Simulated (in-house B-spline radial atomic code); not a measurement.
**U³⁺: excited configurations**

Wanted: excitation energies of U³⁺ as differences of total energies (ΔSCF).

Method: Dirac-Hartree-Fock, average of configuration, Fermi nucleus, basis-set limit. Code: in-house B-spline radial atomic code version 1.

**1. Starting point**

```
element       : uranium (Z = 92)
charge        : +3
electrons     : 89
configuration : [Rn] 5f3
Hamiltonian   : Dirac-Coulomb
nucleus       : Fermi, rms radius 5.857 fm
```

Outer shells as boxes (Hund's rule):

[Rn] 5f3
```
[Rn] core
5f [↑ ][↑ ][↑ ][  ][  ][  ][  ]
```

The boxes draw the filling by Hund's rule, which heavy ions in jj coupling don't follow; these runs average over all states of the configuration.

The run's settings:

```ini
Z = 92
electrons = 89.0
configuration = [Rn] 5f3
hamiltonian = dirac
method = hf
spin_polarised = False
nucleus = fermi
rms_radius = 5.8571
mass_number = 238
atomic_mass = 238.050786936
speed_of_light = 137.035999084
```

This reference run was done before. Its total energy is -28050.971598 hartree, and its levels are (the highest eight at most):

```
orbital  occupation  energy (eV)  <r> (bohr)
  5p3/2           4      -242.50      0.7746
  5d3/2           4      -140.68      0.8702
  5d5/2           6      -132.26      0.8980
  6s1/2           2      -80.245       1.493
  6p1/2           2      -58.470       1.642
  6p3/2           4      -48.466       1.848
  5f5/2     1.28571      -31.734       1.377
  5f7/2     1.71429      -30.976       1.408
```

**2. Run with [Xe] 4f13 5d10 5f3 6s2 6p6 6f1**

The settings differ from step 1 so:

```diff
@@ -2,3 +2,3 @@
 electrons = 89.0
-configuration = [Rn] 5f3
+configuration = [Xe] 4f13 5d10 5f3 6s2 6p6 6f1
 hamiltonian = dirac
```

Main fields of the result record, rounded:

```text
status: converged
iterations: 11
energy [hartree]: {"total": -28036.2036952, "kinetic": 34268.2396974, "nuclear": -72142.9910901, "coulomb": 10299.3723784, "exact_exchange": -460.824680878}
breit [hartree]: {"gaunt": 42.03168, "retardation": -4.433297, "frequency_dependence": -1.004842}
qed [hartree]: {"self_energy": 33.88364, "uehling": -8.440649, "wichmann_kroll": 0.4496473}
total_with_corrections [hartree]: -27973.6807112
orbitals [hartree, bohr; first row names the columns]:
  - ["name", "occ", "eps", "<r>"]
  - ["1s1/2", 2.0, -4281.2223, 0.013658]
  - ["2s1/2", 2.0, -808.34596, 0.056532]
  - ["2p1/2", 2.0, -778.56668, 0.045836]
  - ["2p3/2", 4.0, -637.78112, 0.056025]
  - ["3s1/2", 2.0, -208.88931, 0.14703]
  - ["3p1/2", 2.0, -195.37941, 0.13827]
  - ["3p3/2", 4.0, -162.59891, 0.15651]
  - ["3d3/2", 4.0, -141.28654, 0.13518]
  - ["3d5/2", 6.0, -134.68877, 0.14057]
  - ["4s1/2", 2.0, -56.38529, 0.31901]
  - ["4p1/2", 2.0, -50.249514, 0.31746]
  - ["4p3/2", 4.0, -41.530527, 0.35211]
  - ["4d3/2", 4.0, -31.705013, 0.34877]
  - ["4d5/2", 6.0, -30.08436, 0.35931]
  - ["5s1/2", 2.0, -14.14893, 0.66516]
  - ["5p1/2", 2.0, -11.654713, 0.69115]
  - ["5p3/2", 4.0, -9.553704, 0.76397]
  - ["4f5/2", 5.5714, -17.243681, 0.34765]
  - ["4f7/2", 7.4286, -16.824613, 0.35277]
  - ["5d3/2", 4.0, -5.7486994, 0.85181]
  - ["5d5/2", 6.0, -5.4231206, 0.87825]
  - ["5f5/2", 1.2857, -1.5857361, 1.2369]
  - ["5f7/2", 1.7143, -1.5501439, 1.2592]
  - ["6s1/2", 2.0, -3.2996301, 1.45]
  - ["6p1/2", 2.0, -2.4609849, 1.5816]
  - ["6p3/2", 4.0, -2.0568805, 1.7676]
  - ["6f5/2", 0.42857, -0.47722674, 4.8991]
  - ["6f7/2", 0.57143, -0.47587613, 4.9224]
sum_r [bohr^k]: {"-1": 784.3119, "1": 50.06681, "2": 74.37762}
energy_minus_base [hartree]: 14.7679027
energy_minus_base_with_corrections [hartree]: 14.7821817
```

Wall time 2.4 s (1 thread, shared host).

energy_minus_base is the energy less that of the reference run.

**3. Configuration [Xe] 4f14 5d10 5f3 5g1 6s2 6p5**

The settings differ from step 2 so:

```diff
@@ -2,3 +2,3 @@
 electrons = 89.0
-configuration = [Xe] 4f13 5d10 5f3 6s2 6p6 6f1
+configuration = [Xe] 4f14 5d10 5f3 5g1 6s2 6p5
 hamiltonian = dirac
```

Main fields:

```text
status: converged
iterations: 10
energy [hartree]: {"total": -28049.4182474, "kinetic": 34278.0587439, "nuclear": -72228.1708017, "coulomb": 10364.3357481, "exact_exchange": -463.64193762}
breit [hartree]: {"gaunt": 42.01633, "retardation": -4.430031, "frequency_dependence": -1.003773}
qed [hartree]: {"self_energy": 33.87623, "uehling": -8.439431, "wichmann_kroll": 0.4495809}
total_with_corrections [hartree]: -27986.9125467
orbitals [hartree, bohr; first row names the columns]:
  - ["name", "occ", "eps", "<r>"]
  - ["1s1/2", 2.0, -4280.2654, 0.013658]
  - ["2s1/2", 2.0, -807.30058, 0.056529]
  - ["2p1/2", 2.0, -777.54048, 0.045833]
  - ["2p3/2", 4.0, -636.73515, 0.056021]
  - ["3s1/2", 2.0, -207.75983, 0.14705]
  - ["3p1/2", 2.0, -194.25573, 0.13828]
  - ["3p3/2", 4.0, -161.47826, 0.15654]
  - ["3d3/2", 4.0, -140.17537, 0.13521]
  - ["3d5/2", 6.0, -133.57552, 0.14061]
  - ["4s1/2", 2.0, -55.474859, 0.31983]
  - ["4p1/2", 2.0, -49.346279, 0.31841]
  - ["4p3/2", 4.0, -40.693695, 0.35344]
  - ["4d3/2", 4.0, -30.886547, 0.35055]
  - ["4d5/2", 6.0, -29.283512, 0.36126]
  - ["5s1/2", 2.0, -13.739894, 0.67207]
  - ["5p1/2", 2.0, -11.271789, 0.70027]
  - ["5p3/2", 4.0, -9.2375228, 0.77549]
  - ["4f5/2", 6.0, -16.35803, 0.35137]
  - ["4f7/2", 8.0, -15.945984, 0.35667]
  - ["5d3/2", 4.0, -5.4960082, 0.86865]
  - ["5d5/2", 6.0, -5.187269, 0.89636]
  - ["5f5/2", 1.2857, -1.4777023, 1.326]
  - ["5f7/2", 1.7143, -1.4490742, 1.3511]
  - ["5g7/2", 0.44444, -0.32146518, 6.7911]
  - ["5g9/2", 0.55556, -0.3215477, 6.7867]
  - ["6s1/2", 2.0, -3.2118478, 1.4748]
  - ["6p1/2", 1.6667, -2.4288934, 1.6143]
  - ["6p3/2", 3.3333, -2.0499964, 1.8026]
sum_r [bohr^k]: {"-1": 785.2377, "1": 51.41689, "2": 97.32709}
energy_minus_base [hartree]: 1.55335059
energy_minus_base_with_corrections [hartree]: 1.55034632
```

It took 2.7 s on 1 thread, shared host.

**4. [Rn] 5f2 7f1**

The settings differ from step 3 so:

```diff
@@ -2,3 +2,3 @@
 electrons = 89.0
-configuration = [Xe] 4f14 5d10 5f3 5g1 6s2 6p5
+configuration = [Rn] 5f2 7f1
 hamiltonian = dirac
```

Main fields:

```text
status: converged
iterations: 10
energy [hartree]: {"total": -28050.1870612, "kinetic": 34279.6165712, "nuclear": -72220.7898624, "coulomb": 10355.0340225, "exact_exchange": -464.047792507}
breit [hartree]: {"gaunt": 42.02425, "retardation": -4.431184, "frequency_dependence": -1.004105}
qed [hartree]: {"self_energy": 33.87748, "uehling": -8.439578, "wichmann_kroll": 0.4495901}
total_with_corrections [hartree]: -27987.673804
orbitals [hartree, bohr; first row names the columns]:
  - ["name", "occ", "eps", "<r>"]
  - ["1s1/2", 2.0, -4280.352, 0.013658]
  - ["2s1/2", 2.0, -807.40698, 0.056529]
  - ["2p1/2", 2.0, -777.64346, 0.045834]
  - ["2p3/2", 4.0, -636.84192, 0.056021]
  - ["3s1/2", 2.0, -207.88374, 0.14705]
  - ["3p1/2", 2.0, -194.37901, 0.13828]
  - ["3p3/2", 4.0, -161.60243, 0.15654]
  - ["3d3/2", 4.0, -140.29646, 0.13521]
  - ["3d5/2", 6.0, -133.69726, 0.14061]
  - ["4s1/2", 2.0, -55.599218, 0.31982]
  - ["4p1/2", 2.0, -49.470975, 0.31839]
  - ["4p3/2", 4.0, -40.817677, 0.35342]
  - ["4d3/2", 4.0, -31.008703, 0.35055]
  - ["4d5/2", 6.0, -29.405633, 0.36125]
  - ["5s1/2", 2.0, -13.864183, 0.67142]
  - ["5p1/2", 2.0, -11.392809, 0.69873]
  - ["5p3/2", 4.0, -9.3529082, 0.77311]
  - ["4f5/2", 6.0, -16.478539, 0.35137]
  - ["4f7/2", 8.0, -16.066484, 0.35667]
  - ["5d3/2", 4.0, -5.594234, 0.86646]
  - ["5d5/2", 6.0, -5.2829873, 0.89365]
  - ["6s1/2", 2.0, -3.3201925, 1.4682]
  - ["6p1/2", 2.0, -2.4949622, 1.603]
  - ["6p3/2", 4.0, -2.1030521, 1.7896]
  - ["5f5/2", 0.85714, -1.5648578, 1.2957]
  - ["5f7/2", 1.1429, -1.5341761, 1.3193]
  - ["7f5/2", 0.42857, -0.30373191, 8.4944]
  - ["7f7/2", 0.57143, -0.30293934, 8.5249]
sum_r [bohr^k]: {"-1": 785.1575, "1": 53.3502, "2": 129.0135}
energy_minus_base [hartree]: 0.784536716
energy_minus_base_with_corrections [hartree]: 0.789088969
```

It took 2 s on 1 thread, shared host.

**5. [Xe] 4f14 5d9 5f3 6s2 6p6 9d1**

The settings differ from step 4 so:

```diff
@@ -2,3 +2,3 @@
 electrons = 89.0
-configuration = [Rn] 5f2 7f1
+configuration = [Xe] 4f14 5d9 5f3 6s2 6p6 9d1
 hamiltonian = dirac
```

Main fields:

```text
status: converged
iterations: 10
energy [hartree]: {"total": -28046.3608452, "kinetic": 34275.8976854, "nuclear": -72195.0606666, "coulomb": 10335.6121349, "exact_exchange": -462.809998846}
breit [hartree]: {"gaunt": 42.01783, "retardation": -4.430164, "frequency_dependence": -1.004193}
qed [hartree]: {"self_energy": 33.8785, "uehling": -8.439849, "wichmann_kroll": 0.4496045}
total_with_corrections [hartree]: -27983.8523163
orbitals [hartree, bohr; first row names the columns]:
  - ["name", "occ", "eps", "<r>"]
  - ["1s1/2", 2.0, -4280.6374, 0.013658]
  - ["2s1/2", 2.0, -807.68574, 0.056528]
  - ["2p1/2", 2.0, -777.92493, 0.045833]
  - ["2p3/2", 4.0, -637.1201, 0.05602]
  - ["3s1/2", 2.0, -208.13131, 0.14704]
  - ["3p1/2", 2.0, -194.62892, 0.13828]
  - ["3p3/2", 4.0, -161.8489, 0.15653]
  - ["3d3/2", 4.0, -140.54685, 0.13521]
  - ["3d5/2", 6.0, -133.94641, 0.14061]
  - ["4s1/2", 2.0, -55.831906, 0.3198]
  - ["4p1/2", 2.0, -49.702681, 0.31837]
  - ["4p3/2", 4.0, -41.04851, 0.35336]
  - ["4d3/2", 4.0, -31.235538, 0.35082]
  - ["4d5/2", 6.0, -29.632034, 0.36155]
  - ["5s1/2", 2.0, -14.037192, 0.66991]
  - ["5p1/2", 2.0, -11.549202, 0.6968]
  - ["5p3/2", 4.0, -9.4946554, 0.77069]
  - ["4f5/2", 6.0, -16.71051, 0.35111]
  - ["4f7/2", 8.0, -16.298218, 0.3564]
  - ["5d3/2", 3.6, -5.7640636, 0.86189]
  - ["5d5/2", 5.4, -5.450156, 0.88849]
  - ["5f5/2", 1.2857, -1.6631002, 1.276]
  - ["5f7/2", 1.7143, -1.6297006, 1.2993]
  - ["6s1/2", 2.0, -3.4089811, 1.4583]
  - ["6p1/2", 2.0, -2.5756338, 1.5903]
  - ["6p3/2", 4.0, -2.175094, 1.7747]
  - ["9d3/2", 0.4, -0.22077552, 12.979]
  - ["9d5/2", 0.6, -0.21844566, 13.126]
sum_r [bohr^k]: {"-1": 784.8779, "1": 58.10602, "2": 238.6986}
energy_minus_base [hartree]: 4.6107528
energy_minus_base_with_corrections [hartree]: 4.61057666
```

Run time: 2.3 s. Hardware: 1 thread, shared host.

Radial density 4πr²n(r) and radial functions P(r) = rR(r):

```csv
r (bohr),4πr²n,5d5/2,5f7/2,9d5/2
0.00227,61.44,0.0002,0.0000,0.0000
0.00383,100.3,0.0007,0.0000,0.0001
0.00646,135.4,0.0028,0.0000,0.0002
0.0109,139.5,0.0114,0.0001,0.0010
0.0183,124.9,0.0417,0.0010,0.0035
0.0309,159.3,0.1328,0.0059,0.0111
0.0521,168.1,0.3239,0.0301,0.0271
0.0877,151.1,0.4791,0.1194,0.0398
0.148,150.5,0.1050,0.3220,0.0077
0.249,116.1,-0.6456,0.4587,-0.0538
0.420,75.24,-0.0813,0.0673,0.0017
0.707,36.41,1.1787,-0.7074,0.0876
1.19,14.73,0.8040,-0.9163,-0.0525
2.01,4.890,0.1254,-0.4772,-0.1396
3.38,0.1946,0.0039,-0.0983,0.1439
5.70,0.0005527,0.0000,-0.0042,-0.0094
9.60,0.005654,0.0000,0.0000,-0.0828
16.2,0.09815,0.0000,0.0000,0.3161
27.3,0.0001067,0.0000,0.0000,0.0107
45.9,2.283e-12,0.0000,0.0000,0.0000
```

On the record's full grid the radial density has clear maxima near r = 0.0084, 0.040, 0.11, 0.32, 7.4, 16 bohr.

**6. [Xe] 4f14 5d10 5f3 6s2 6p5 9f1**

The settings differ from step 5 so:

```diff
@@ -2,3 +2,3 @@
 electrons = 89.0
-configuration = [Xe] 4f14 5d9 5f3 6s2 6p6 9d1
+configuration = [Xe] 4f14 5d10 5f3 6s2 6p5 9f1
 hamiltonian = dirac
```

Main fields:

```text
status: converged
iterations: 11
energy [hartree]: {"total": -28049.2522473, "kinetic": 34277.8869028, "nuclear": -72220.2628481, "coulomb": 10356.7683483, "exact_exchange": -463.644650421}
breit [hartree]: {"gaunt": 42.01629, "retardation": -4.430025, "frequency_dependence": -1.003771}
qed [hartree]: {"self_energy": 33.87622, "uehling": -8.439429, "wichmann_kroll": 0.4495808}
total_with_corrections [hartree]: -27986.7465938
orbitals [hartree, bohr; first row names the columns]:
  - ["name", "occ", "eps", "<r>"]
  - ["1s1/2", 2.0, -4280.3513, 0.013658]
  - ["2s1/2", 2.0, -807.38635, 0.056529]
  - ["2p1/2", 2.0, -777.62628, 0.045833]
  - ["2p3/2", 4.0, -636.82091, 0.056021]
  - ["3s1/2", 2.0, -207.84546, 0.14705]
  - ["3p1/2", 2.0, -194.34137, 0.13828]
  - ["3p3/2", 4.0, -161.5639, 0.15654]
  - ["3d3/2", 4.0, -140.26103, 0.13521]
  - ["3d5/2", 6.0, -133.66117, 0.14061]
  - ["4s1/2", 2.0, -55.560587, 0.31984]
  - ["4p1/2", 2.0, -49.432011, 0.31841]
  - ["4p3/2", 4.0, -40.779453, 0.35344]
  - ["4d3/2", 4.0, -30.972311, 0.35055]
  - ["4d5/2", 6.0, -29.369283, 0.36126]
  - ["5s1/2", 2.0, -13.825885, 0.67208]
  - ["5p1/2", 2.0, -11.357844, 0.70028]
  - ["5p3/2", 4.0, -9.323687, 0.77552]
  - ["4f5/2", 6.0, -16.443812, 0.35137]
  - ["4f7/2", 8.0, -16.031771, 0.35667]
  - ["5d3/2", 4.0, -5.5823802, 0.86869]
  - ["5d5/2", 6.0, -5.2736848, 0.89641]
  - ["5f5/2", 1.2857, -1.5648517, 1.3255]
  - ["5f7/2", 1.7143, -1.5362484, 1.3505]
  - ["6s1/2", 2.0, -3.2989596, 1.475]
  - ["6p1/2", 1.6667, -2.5162125, 1.6146]
  - ["6p3/2", 3.3333, -2.1375398, 1.803]
  - ["9f5/2", 0.42857, -0.15582751, 17.829]
  - ["9f7/2", 0.57143, -0.15547312, 17.875]
sum_r [bohr^k]: {"-1": 785.1518, "1": 62.4847, "2": 405.5923}
energy_minus_base [hartree]: 1.71935063
energy_minus_base_with_corrections [hartree]: 1.71629914
```

Run time: 4.8 s. Hardware: 1 thread, shared host.

**7. Configuration [Xe] 4f14 5d9 5f3 6s2 6p6 10s1**

The settings differ from step 6 so:

```diff
@@ -2,3 +2,3 @@
 electrons = 89.0
-configuration = [Xe] 4f14 5d10 5f3 6s2 6p5 9f1
+configuration = [Xe] 4f14 5d9 5f3 6s2 6p6 10s1
 hamiltonian = dirac
```

Main fields:

```text
status: converged
iterations: 10
energy [hartree]: {"total": -28046.3654274, "kinetic": 34275.9350015, "nuclear": -72194.7284655, "coulomb": 10335.2359483, "exact_exchange": -462.807911716}
breit [hartree]: {"gaunt": 42.01789, "retardation": -4.430167, "frequency_dependence": -1.00419}
qed [hartree]: {"self_energy": 33.87865, "uehling": -8.439885, "wichmann_kroll": 0.4496063}
total_with_corrections [hartree]: -27983.8567311
orbitals [hartree, bohr; first row names the columns]:
  - ["name", "occ", "eps", "<r>"]
  - ["1s1/2", 2.0, -4280.6416, 0.013658]
  - ["2s1/2", 2.0, -807.6902, 0.056528]
  - ["2p1/2", 2.0, -777.92931, 0.045833]
  - ["2p3/2", 4.0, -637.1245, 0.05602]
  - ["3s1/2", 2.0, -208.13573, 0.14704]
  - ["3p1/2", 2.0, -194.63329, 0.13828]
  - ["3p3/2", 4.0, -161.85326, 0.15653]
  - ["3d3/2", 4.0, -140.5512, 0.13521]
  - ["3d5/2", 6.0, -133.95076, 0.14061]
  - ["4s1/2", 2.0, -55.836301, 0.3198]
  - ["4p1/2", 2.0, -49.706981, 0.31837]
  - ["4p3/2", 4.0, -41.052808, 0.35336]
  - ["4d3/2", 4.0, -31.239791, 0.35082]
  - ["4d5/2", 6.0, -29.636285, 0.36155]
  - ["5s1/2", 2.0, -14.041556, 0.6699]
  - ["5p1/2", 2.0, -11.553378, 0.6968]
  - ["5p3/2", 4.0, -9.4988468, 0.7707]
  - ["4f5/2", 6.0, -16.714784, 0.35111]
  - ["4f7/2", 8.0, -16.302491, 0.3564]
  - ["5d3/2", 3.6, -5.7682131, 0.86191]
  - ["5d5/2", 5.4, -5.4543085, 0.88851]
  - ["5f5/2", 1.2857, -1.6672133, 1.2758]
  - ["5f7/2", 1.7143, -1.6338086, 1.2991]
  - ["6s1/2", 2.0, -3.413359, 1.458]
  - ["6p1/2", 2.0, -2.5794646, 1.5903]
  - ["6p3/2", 4.0, -2.1788557, 1.7748]
  - ["10s1/2", 1.0, -0.22395849, 13.477]
sum_r [bohr^k]: {"-1": 784.8742, "1": 58.51497, "2": 249.7848}
energy_minus_base [hartree]: 4.60617054
energy_minus_base_with_corrections [hartree]: 4.6061619
```

Wall time 2.2 s (1 thread, shared host).

**8. Energies above the reference**

| net move | configuration | energy above the reference (eV) | with Breit, QED, recoil (eV) | largest <r> (bohr) |
| --- | --- | --- | --- | --- |
| 5f → 7f | [Rn] 5f2 7f1 | 21.348 | 21.472 | 8.52 |
| 6p → 5g | [Xe] 4f14 5d10 5f3 5g1 6s2 6p5 | 42.269 | 42.187 | 6.79 |
| 6p → 9f | [Xe] 4f14 5d10 5f3 6s2 6p5 9f1 | 46.786 | 46.703 | 17.9 |
| 5d → 10s | [Xe] 4f14 5d9 5f3 6s2 6p6 10s1 | 125.34 | 125.34 | 13.5 |
| 5d → 9d | [Xe] 4f14 5d9 5f3 6s2 6p6 9d1 | 125.46 | 125.46 | 13.1 |
| 4f → 6f | [Xe] 4f13 5d10 5f3 6s2 6p6 6f1 | 401.86 | 402.24 | 4.92 |

Quantum defects of the promoted electron, δ = n − ζ/√(−2ε) with ζ = 4 and ε its orbital energy in hartree:

| promotion | δ |
| --- | --- |
| 5f → 7f | 1.864 |
| 6p → 9f | 1.830 |
| 5d → 10s | 4.023 |
| 5d → 9d | 2.961 |

The lowest of them is 5f → 7f at 21.348 eV and the highest 4f → 6f at 401.86 eV. 5 of them lie more than 2 % above the ionisation threshold that Koopmans' theorem gives (30.976 eV), where such states can decay by emitting an electron. Of those tabulated, the defect is largest for 10s (4.02) and least for 9f (1.83): low angular momentum penetrates the core, high angular momentum stays outside it. Two partly filled shells share a symmetry and can mix in the average, which may lower the energy, for: 5f → 7f; 6p → 9f; 5d → 9d; 4f → 6f. These are averages over configurations, without correlation, not spectroscopic levels.
